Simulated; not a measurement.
# Hf4CuP: a listed cell, distorted in several ways, part 2 of 2

A set of self-consistent runs on Hf4CuP under further strains and shifts, other functionals, to map its energy surface near the listed cell.

DFT r2SCAN, scalar-relativistic, plane waves, PAW.

### 4 A distortion of lower symmetry

What differs from the listed cell: strain xx, yy, zz, yz, xz, xy = -3.5, -3.5, -2.0, +0.0, +0.0, +0.0 %; atoms moved by 0.15 Å root mean square, at most 0.20 Å.

input.yaml reads:

```yaml
crystal:
  lattice:
    - [6.2605190806, 0.0, 0.0]
    - [0.0, 6.2605190806, 0.0]
    - [0.0, 0.0, 5.1111229292]
  atoms:
    - { symbol: Hf, position: [0.1570366183, 0.6764138925, 0.5] }
    - { symbol: Hf, position: [0.8429633817, 0.3235861075, 0.5] }
    - { symbol: Hf, position: [0.6764138925, 0.8429633817, 0.5] }
    - { symbol: Hf, position: [0.3235861075, 0.1570366183, 0.5] }
    - { symbol: Hf, position: [0.1656849514, 0.3163492196, 0.0] }
    - { symbol: Hf, position: [0.8343150486, 0.6836507804, 0.0] }
    - { symbol: Hf, position: [0.6836507804, 0.1656849514, 0.0] }
    - { symbol: Hf, position: [0.3163492196, 0.8343150486, 0.0] }
    - { symbol: Cu, position: [0.0, 0.0, 0.2544116668] }
    - { symbol: Cu, position: [0.0, 0.0, 0.7455883332] }
    - { symbol: P, position: [0.5, 0.5, 0.2297622869] }
    - { symbol: P, position: [0.5, 0.5, 0.7702377131] }
basis:
  ecutwfc: 500
kpoints:
  mp_grid: { grid: [6, 6, 8] }
hamiltonian:
  xc: r2scan
scf:
  occupations: { method: gaussian, width: 0.1 }
output:
  forces: true
  stress: true
  eigenvalues: true
```

Run with:

```sh
$ dft run input.yaml --threads 2 --pin off --max-ram 3584MiB --backend cpu --events-out ev --progress --plain --runs-dir out
```

Output:

```text
Warning: RAYON_NUM_THREADS=2 ignored (pool sized by the plan → 2); use --threads N
Engine: dft, x86_64-unknown-linux-gnu
Pseudopotentials: kind: paw
Pseudopotential: Hf, paw, valence charge 26, recommended cutoff 500 eV (meta_gga), Hf.paw
Pseudopotential: Cu, paw, valence charge 19, recommended cutoff 500 eV (meta_gga), Cu.paw
Pseudopotential: P, paw, valence charge 5, recommended cutoff 500 eV (meta_gga), P.paw
Functional definition: r2SCAN
  parameter k0 = 0.174
  parameter k1 = 0.065
  parameter a1 = 4.9479
  exchange = r2scan_x(k0 = k0, k1 = k1, a1 = a1)
  correlation = r2scan_c
Crystal: 12 atoms, lattice volume = 200.326 Å³
Basis set: ecut = 500 eV, 5103 PW (Γ), exchange–correlation on 192×192×160 points (64 copies of the dense FFT grid, shifted against one another)
Bands: 154, of which v1, the nominal top of the filled ones, is band 128 counted from 1 (127 counted from 0)
Symmetry: 8 space group operations
Space group: P4/m (ITA 83), of the structure as read, at distance tolerance 5.9e-5 Å
k-points: 55 of 288
Non-local potential: Hf, projectors of the file, l = 0: 3, l = 1: 2, l = 2: 2, l = 3: 3
Non-local potential: Cu, projectors of the file, l = 0: 3, l = 1: 2, l = 2: 3, l = 3: 1
Non-local potential: P, projectors of the file, l = 0: 2, l = 1: 2, l = 2: 2
PAW form: soft (Blöchl's): semilocal exchange-correlation on the pseudo side does not see the compensation charge
PAW frozen core: Hf, regenerated for the run's functional (the file was generated under x = pbe(κ = 0.804, μ = 0.2195149727645171), c = pbe(β = 0.06672455060314922))
PAW frozen core: Cu, regenerated for the run's functional (the file was generated under x = pbe(κ = 0.804, μ = 0.2195149727645171), c = pbe(β = 0.06672455060314922))
PAW frozen core: P, regenerated for the run's functional (the file was generated under x = pbe(κ = 0.804, μ = 0.2195149727645171), c = pbe(β = 0.06672455060314922))
PAW one-centre angular grid: Hf, 974 points (default); XC on 160 Gauss nodes
PAW one-centre angular grid: Cu, 590 points (default); XC on 160 Gauss nodes
PAW one-centre angular grid: P, 302 points (default); XC on 160 Gauss nodes
Initial density: superposition of atomic densities (neutral atoms: chi_scale 0, normalization atom), corrected by the library's trained network
Initial wavefunctions: pseudopotential atomic-orbital guess
Functional: x = r2scan, c = r2scan; τ floored in thin density (d = 2e-4 eV/Å³)
SCF iter   1: F=—  HF=-140649.672086 eV  |F-HF|=—  |Δ(HF+E_count)|=         —  Δρ=1.64e-2  dr2=5.91e-1  dr2_τ=1.99e-1  ethr=1.77e-3  ⟨swp⟩=5.5  Hψ=28082  notcnv=0  defer=141
preconditioner: auto → Kerker (q_TF=auto, 2.842 Å⁻¹)  [metal: Δε(μ)=0.004 eV  Ē_g=17.305 eV  σ=0.100 eV  W_gap=0.02  n_scr=84 (ndim 8)  ℏωp=39.3 eV  f_vac=0.000  D(μ)=9.96/eV (n_scr^D=84)]
SCF iter   2: F=—  HF=-140649.822536 eV  |F-HF|=—  |Δ(HF+E_count)|=   1.50e-1  Δρ=1.08e-2  dr2=1.33e-1  dr2_τ=8.89e-3  ethr=2.31e-4  ⟨swp⟩=2.0  Hψ=17262  notcnv=0  defer=998
SCF iter   3: F=—  HF=-140649.794682 eV  |F-HF|=—  |Δ(HF+E_count)|=   2.79e-2  Δρ=7.07e-3  dr2=1.48e-1  dr2_τ=1.72e-3  ethr=5.21e-5  ⟨swp⟩=2.0  Hψ=14940  notcnv=0  defer=998
SCF iter   4: F=—  HF=-140649.786890 eV  |F-HF|=—  |Δ(HF+E_count)|=   7.79e-3  Δρ=3.29e-3  dr2=4.64e-2  dr2_τ=9.39e-4  ethr=5.21e-5  ⟨swp⟩=1.0  Hψ=9793  notcnv=0  defer=995
SCF iter   5: F=—  HF=-140649.784942 eV  |F-HF|=—  |Δ(HF+E_count)|=   1.95e-3  Δρ=1.75e-3  dr2=5.81e-3  dr2_τ=1.66e-4  ethr=1.81e-5  ⟨swp⟩=2.0  Hψ=9054  notcnv=0  defer=995
SCF iter   6: F=—  HF=-140649.785252 eV  |F-HF|=—  |Δ(HF+E_count)|=   3.10e-4  Δρ=4.90e-4  dr2=8.71e-4  dr2_τ=4.08e-5  ethr=2.27e-6  ⟨swp⟩=2.6  Hψ=14820  notcnv=0  defer=995
SCF iter   7: F=—  HF=-140649.785132 eV  |F-HF|=—  |Δ(HF+E_count)|=   1.20e-4  Δρ=3.15e-4  dr2=1.74e-4  dr2_τ=8.62e-7  ethr=3.40e-7  ⟨swp⟩=2.0  Hψ=12344  notcnv=0  defer=995
SCF iter   8: F=—  HF=-140649.785155 eV  |F-HF|=—  |Δ(HF+E_count)|=   2.36e-5  Δρ=5.30e-5  dr2=6.14e-6  dr2_τ=4.77e-7  ethr=6.82e-8  ⟨swp⟩=2.0  Hψ=12948  notcnv=0  defer=995
SCF iter   9: F=—  HF=-140649.785011 eV  |F-HF|=—  |Δ(HF+E_count)|=   1.45e-4  Δρ=3.01e-5  dr2=2.04e-6  dr2_τ=2.35e-7  ethr=2.40e-9  ⟨swp⟩=2.0  Hψ=14492  notcnv=0  defer=995
SCF iter  10: F=—  HF=-140649.785009 eV  |F-HF|=—  |Δ(HF+E_count)|=   1.40e-6  Δρ=1.07e-5  dr2=2.99e-7  dr2_τ=1.56e-8  ethr=7.95e-10  ⟨swp⟩=2.0  Hψ=14021  notcnv=0  defer=995
SCF iter  11: F=—  HF=-140649.785009 eV  |F-HF|=—  |Δ(HF+E_count)|=   1.40e-9  Δρ=1.01e-5  dr2=1.47e-7  dr2_τ=1.70e-9  ethr=3.91e-11  ⟨swp⟩=10.1  Hψ=39122  notcnv=0
SCF iter  12: F=-140649.785009 eV  HF=-140649.785009 eV  |F-HF|=1.12e-8  |Δ(HF+E_count)|=   1.66e-8  Δρ=1.62e-6  dr2=8.13e-9  dr2_τ=4.60e-10  ethr=3.91e-11  ⟨swp⟩=4.0  Hψ=27018  notcnv=0
SCF 1 converged in 12 iterations: F = -140649.785009 eV  dr2 = 8.13e-9
SCF converged after 12 iterations
Free energy (F): -140649.785009 eV
Harris-Foulkes:  -140649.785009 eV  (|F-HF|=1.12e-8)
Internal energy: -140649.734042 eV  (E = F + TS)
E sigma→0 (E₀):  -140649.759526 eV
Entropy (-TS):   -0.050967 eV (-4.247 meV/atom)
Fermi energy:    21.434893 eV
--- Per-component energies (eV) ---
  E_band       = 71.173644
  E_kinetic    = 4182.104574
  E_local      = -50774.026824  (includes V_loc(G=0)·N_el)
  E_nonlocal   = -9155.754513
  E_hartree    = 24020.923765
  E_xc         = -2575.526196
  E_vxc        = -2763.222577  (∫ρ·V_xc dr)
  E_paw        = -60108.463187  (= ΣΔE_a)
  E_vpaw       = 10397.734256  (= ΣTr[D̂ρ^β])
  E_aug_tail   = 0.000266  (compensation charges beyond the density's cutoff)
  E_vtau       = 142.504935  (kinetic-family band-sum trace: ∫τ·v_τ [+ j·A + Jᵃ·Aᵃ] dr)
  E_ewald      = -46240.780201
  E_core_change = 1.788274  (= ΣΔE_core)
  E_smearing   = -0.050967  (= −TS)
  E_closure    = 0.000000  (closes the sum)
  Σ components = -140649.785009   (vs F -140649.785009, Δ=0.00e0)
--- Forces (eV/Å), atoms counted from 1 ---
  atom   1  Hf     0.40607088    -2.49697089     0.00000000
  atom   2  Hf    -0.40607088     2.49697089     0.00000000
  atom   3  Hf    -2.49697089    -0.40607088     0.00000000
  atom   4  Hf     2.49697089     0.40607088     0.00000000
  atom   5  Hf    -0.53084125     2.39390975     0.00000000
  atom   6  Hf     0.53084125    -2.39390975     0.00000000
  atom   7  Hf    -2.39390975    -0.53084125     0.00000000
  atom   8  Hf     2.39390975     0.53084125     0.00000000
  atom   9  Cu     0.00000000     0.00000000    -0.25585229
  atom  10  Cu     0.00000000     0.00000000     0.25585229
  atom  11  P      0.00000000     0.00000000     1.21389850
  atom  12  P      0.00000000     0.00000000    -1.21389850
  max |Σ_I F_I| component: 8.88e-16 eV/Å
--- Stress (GPa, compression-positive) ---
       16.654591      -0.000000       0.000000
        0.000000      16.654591       0.000000
        0.000000       0.000000      18.764384
  P = ⅓ Tr σ = 17.3579 GPa (173.579 kbar)
--- Band table (eV; the first three rows and the last of 55) ---
  k-point 0: bands = ["-96.5103", "-96.5055", "-52.3401", "-52.2900", "-52.2900", "-52.2840", "-52.2840", "-52.2792", "-41.7842", "-41.7400", "-41.7364", "-41.7364", "-41.6625", "-41.6438", "-41.6384", "-41.6384", "-10.3619", "-10.1891", "-10.1355", "-10.1256", "-10.1256", "-10.0312", "-10.0312", "-9.9927", "-9.9702", "-9.9197", "-9.8916", "-9.8916", "-9.8882", "-9.7186", "-9.6475", "-9.5897", "-9.5822", "-9.5771", "-9.5771", "-9.4239", "-9.4239", "-9.4141", "-9.4141", "-9.3281", "7.2675", "9.7445", "9.7918", "9.7964", "9.7964", "9.7983", "9.7984", "9.7984", "9.8008", "9.8017", "9.8071", "9.8083", "9.8083", "9.8098", "9.8159", "9.8193", "9.8218", "9.8239", "9.8239", "9.8281", "9.8281", "9.8283", "9.8372", "9.8397", "9.8479", "9.8479", "9.8482", "9.8487", "9.8487", "9.8797", "9.8849", "9.8865", "9.8865", "9.8888", "9.8889", "9.8902", "9.8902", "9.8951", "9.9027", "9.9027", "9.9066", "9.9088", "9.9117", "9.9148", "9.9148", "9.9179", "9.9183", "9.9183", "9.9283", "9.9308", "9.9321", "9.9357", "9.9416", "9.9455", "9.9455", "9.9481", "9.9481", "11.7211", "13.6502", "14.2104", "14.9560", "14.9560", "15.9518", "16.3743", "16.3743", "16.5326", "16.6976", "16.7739", "16.8969", "16.9515", "17.3450", "17.3450", "17.9362", "17.9362", "18.4584", "18.7038", "18.7873", "18.7873", "19.5163", "19.8515", "19.9459", "19.9459", "20.0806", "20.7930", "20.9192", "20.9192", "20.9815", "21.3159", "21.9008", "21.9008", "22.1596", "22.2008", "22.5250", "23.0163", "23.1887", "24.2335", "24.2736", "24.2736", "24.4222", "24.4222", "24.5636", "25.2690", "25.3362", "25.4008", "25.4008", "26.0719", "26.1573", "26.1573", "27.0135", "27.0135", "27.0750", "27.1438", "27.4105", "27.4154"]
  k-point 1: bands = ["-96.5102", "-96.5056", "-52.3379", "-52.2898", "-52.2898", "-52.2843", "-52.2843", "-52.2814", "-41.7819", "-41.7395", "-41.7349", "-41.7349", "-41.6649", "-41.6444", "-41.6400", "-41.6400", "-10.3284", "-10.1806", "-10.1785", "-10.1447", "-10.1447", "-10.0701", "-9.9889", "-9.9889", "-9.9203", "-9.9072", "-9.9072", "-9.8937", "-9.8629", "-9.7183", "-9.6478", "-9.5963", "-9.5921", "-9.5921", "-9.5626", "-9.4292", "-9.4292", "-9.4014", "-9.4014", "-9.3658", "7.3432", "9.7363", "9.7919", "9.7960", "9.7960", "9.7988", "9.7988", "9.7990", "9.8000", "9.8014", "9.8078", "9.8087", "9.8087", "9.8109", "9.8160", "9.8192", "9.8233", "9.8236", "9.8236", "9.8278", "9.8278", "9.8291", "9.8369", "9.8389", "9.8477", "9.8482", "9.8482", "9.8502", "9.8502", "9.8756", "9.8860", "9.8869", "9.8869", "9.8895", "9.8905", "9.8905", "9.8910", "9.8954", "9.9029", "9.9029", "9.9068", "9.9096", "9.9116", "9.9144", "9.9144", "9.9157", "9.9184", "9.9184", "9.9286", "9.9287", "9.9312", "9.9360", "9.9416", "9.9441", "9.9441", "9.9475", "9.9475", "11.2925", "13.9815", "14.5089", "15.0129", "15.0129", "16.0269", "16.3916", "16.3916", "16.5395", "16.6831", "16.7955", "16.8680", "16.9286", "17.3038", "17.3038", "17.6761", "17.6761", "18.2892", "18.6561", "19.0378", "19.0378", "19.4389", "19.6157", "19.7861", "19.9972", "19.9972", "20.8290", "20.8290", "21.0406", "21.3597", "21.6063", "21.8886", "22.0510", "22.0510", "22.3100", "22.5740", "22.8517", "23.1661", "23.8053", "23.8053", "24.2281", "24.6033", "24.6033", "24.6712", "24.7313", "25.2425", "25.2425", "25.4670", "25.7818", "26.4741", "26.4741", "27.1122", "27.1122", "27.1661", "27.1751", "27.2963", "27.4607"]
  k-point 2: bands = ["-96.5097", "-96.5061", "-52.3316", "-52.2892", "-52.2892", "-52.2877", "-52.2849", "-52.2849", "-41.7758", "-41.7380", "-41.7310", "-41.7310", "-41.6711", "-41.6458", "-41.6438", "-41.6438", "-10.2523", "-10.2335", "-10.1564", "-10.1564", "-10.1486", "-10.1480", "-9.9671", "-9.9671", "-9.9413", "-9.8941", "-9.8941", "-9.8923", "-9.7406", "-9.7149", "-9.6467", "-9.6269", "-9.6269", "-9.6152", "-9.5289", "-9.4676", "-9.4286", "-9.4286", "-9.3902", "-9.3902", "7.5578", "9.6923", "9.7930", "9.7953", "9.7953", "9.7989", "9.7995", "9.7995", "9.8002", "9.8009", "9.8090", "9.8090", "9.8100", "9.8125", "9.8166", "9.8186", "9.8234", "9.8234", "9.8252", "9.8271", "9.8271", "9.8305", "9.8358", "9.8386", "9.8450", "9.8499", "9.8499", "9.8530", "9.8530", "9.8676", "9.8862", "9.8883", "9.8883", "9.8912", "9.8912", "9.8920", "9.8943", "9.8967", "9.9030", "9.9030", "9.9073", "9.9098", "9.9107", "9.9126", "9.9137", "9.9137", "9.9187", "9.9187", "9.9243", "9.9287", "9.9301", "9.9342", "9.9409", "9.9409", "9.9426", "9.9454", "9.9454", "10.5825", "14.3979", "15.1804", "15.1804", "15.3309", "16.2269", "16.4194", "16.4194", "16.5598", "16.6493", "16.7967", "16.8648", "16.8892", "17.1447", "17.1447", "17.2936", "17.2936", "17.7773", "18.6907", "19.2506", "19.2908", "19.4492", "19.4492", "19.4811", "20.1475", "20.1475", "20.6981", "20.6981", "21.3475", "21.6926", "21.8202", "21.9324", "22.2588", "22.2588", "22.3787", "22.3956", "22.5540", "23.1530", "23.1530", "23.4786", "23.7038", "24.0458", "24.7529", "24.7529", "25.1404", "25.1404", "25.2782", "25.2827", "25.8170", "26.5073", "26.5677", "26.5677", "27.3386", "27.4312", "27.5686", "27.5686", "27.7117"]
  k-point 54: bands = ["-96.5085", "-96.5073", "-52.3157", "-52.3036", "-52.2877", "-52.2877", "-52.2864", "-52.2864", "-41.7505", "-41.7505", "-41.7316", "-41.7190", "-41.6644", "-41.6644", "-41.6568", "-41.6439", "-10.1585", "-10.1585", "-10.1077", "-10.0965", "-10.0912", "-10.0912", "-10.0848", "-10.0585", "-9.8660", "-9.8660", "-9.8266", "-9.8266", "-9.7798", "-9.7722", "-9.7292", "-9.7203", "-9.6157", "-9.6157", "-9.5796", "-9.5796", "-9.4234", "-9.4177", "-9.4163", "-9.4031", "8.0939", "9.3511", "9.7927", "9.7927", "9.7952", "9.7981", "9.7981", "9.7986", "9.7986", "9.8043", "9.8061", "9.8066", "9.8066", "9.8103", "9.8128", "9.8210", "9.8210", "9.8269", "9.8269", "9.8311", "9.8345", "9.8345", "9.8386", "9.8410", "9.8410", "9.8529", "9.8529", "9.8552", "9.8593", "9.8603", "9.8838", "9.8848", "9.8848", "9.8915", "9.8915", "9.8948", "9.8978", "9.8985", "9.9017", "9.9017", "9.9032", "9.9048", "9.9151", "9.9151", "9.9172", "9.9172", "9.9208", "9.9267", "9.9267", "9.9292", "9.9311", "9.9312", "9.9312", "9.9326", "9.9388", "9.9412", "9.9523", "9.9973", "15.5568", "15.5568", "15.6192", "15.6738", "15.9427", "15.9427", "16.6691", "16.6927", "16.6952", "16.7550", "16.8589", "16.8736", "17.0007", "17.0007", "17.0060", "17.0060", "17.9978", "18.9174", "18.9174", "18.9805", "18.9805", "19.2420", "19.9236", "19.9345", "21.0633", "21.0633", "21.0779", "21.0779", "21.1315", "21.2501", "21.4763", "21.5674", "21.8817", "21.8817", "22.0930", "22.0930", "22.5025", "22.7632", "23.8801", "24.0453", "25.3091", "25.3091", "25.4072", "25.4559", "25.4559", "25.5814", "26.2415", "26.2415", "26.4008", "26.4008", "26.8603", "27.0211", "27.4357", "27.5528", "27.7993", "27.9101"]
```

It took 59 s on 2 threads of Intel Xeon 6975P-C (Granite Rapids), shared host; peak memory 2.1 GiB.

Sizes of the forces (eV/Å): Hf1 2.53, Hf2 2.53, Hf3 2.53, Hf4 2.53, Hf5 2.45, Hf6 2.45, Hf7 2.45, Hf8 2.45, Cu9 0.26, Cu10 0.26, P11 1.21, P12 1.21.

### 5 Results

What follows sums up all 2 parts.

```
step                                             case  energy (meV/atom)  pressure (GPa)  largest force (eV/Å)  gap on the mesh (eV)
                             listed cell, run earlier                  0            -1.8                  0.12                  0.00
   2  another functional, on a distorted cell: PBEsol                n/a             3.3                  0.11                  0.00
   4                   a distortion of lower symmetry             +197.8            17.4                  2.53                  0.00
```

Energies are counted from the listed cell, with the smearing taken to zero. Other atoms or functionals have another zero of energy (n/a). A gap of 0.00 means none on the mesh at this level.

What this shows: At the listed geometry the pressure is -1.8 GPa and the largest force 0.12 eV/Å: not this functional's equilibrium. The comparable points lie above the listed cell. Spin-orbit coupling is left out for Hf.
